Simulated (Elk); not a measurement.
MgSi: equation of state with PBEsol

MgSi:

```
Si Mg
1.0
     2.90839    0.00000    0.00000
     0.00000    2.90839    0.00000
     0.00000    0.00000    4.10343
Si Mg
1 1
Direct
  0.50000 0.50000 0.50000
  0.00000 0.00000 0.00000
```

The cell comes from a database or a generator and needn't be the stable form of this composition.

```json
{"Program": "Elk 11.2.3 (patched build)", "Task": "equation of state", "Functional": "PBEsol", "Potentials or basis": "APW+lo converged", "rgkmax": "10", "k mesh": "9 × 9 × 7", "Occupations": "fermi-dirac, width 0.05 eV", "Spin": "no spin polarisation", "Local orbitals added to the species files": "[\"Si d\", \"Mg d\"]", "Muffin-tin radii": "Si 2.2, Mg 2.2 bohr", "gmaxvr": "20", "lmaxapw": "10", "lmaxo": "10", "nrmtscf": "1.5", "nxlo": "2", "lorbcnd": "yes", "nempty": "8", "epspot": "1e-06", "epsengy": "1e-05", "maxscl": "120", "tforce": "yes"}
```

| Item | Value |
| --- | --- |
| Equilibrium volume | 16.94 Å³/atom |
| Bulk modulus at fixed shape and positions | 66 GPa |
| Pressure derivative of the bulk modulus | 4.1 |

Energy against volume, from the lowest point:
```csv
volume (Å³/atom),energy (meV/atom)
16.314,5.07
16.661,0.94
17.008,0.00
17.355,1.94
17.702,6.48
18.049,13.35
18.396,22.33
```

All runs of the series together: 11 min on 2 threads of Arm Neoverse V1, with other jobs on the host.

Caveat: the cell was scaled at fixed shape and fractional positions, which overstates the stiffness of a crystal with free parameters, most of all of layers and chains.
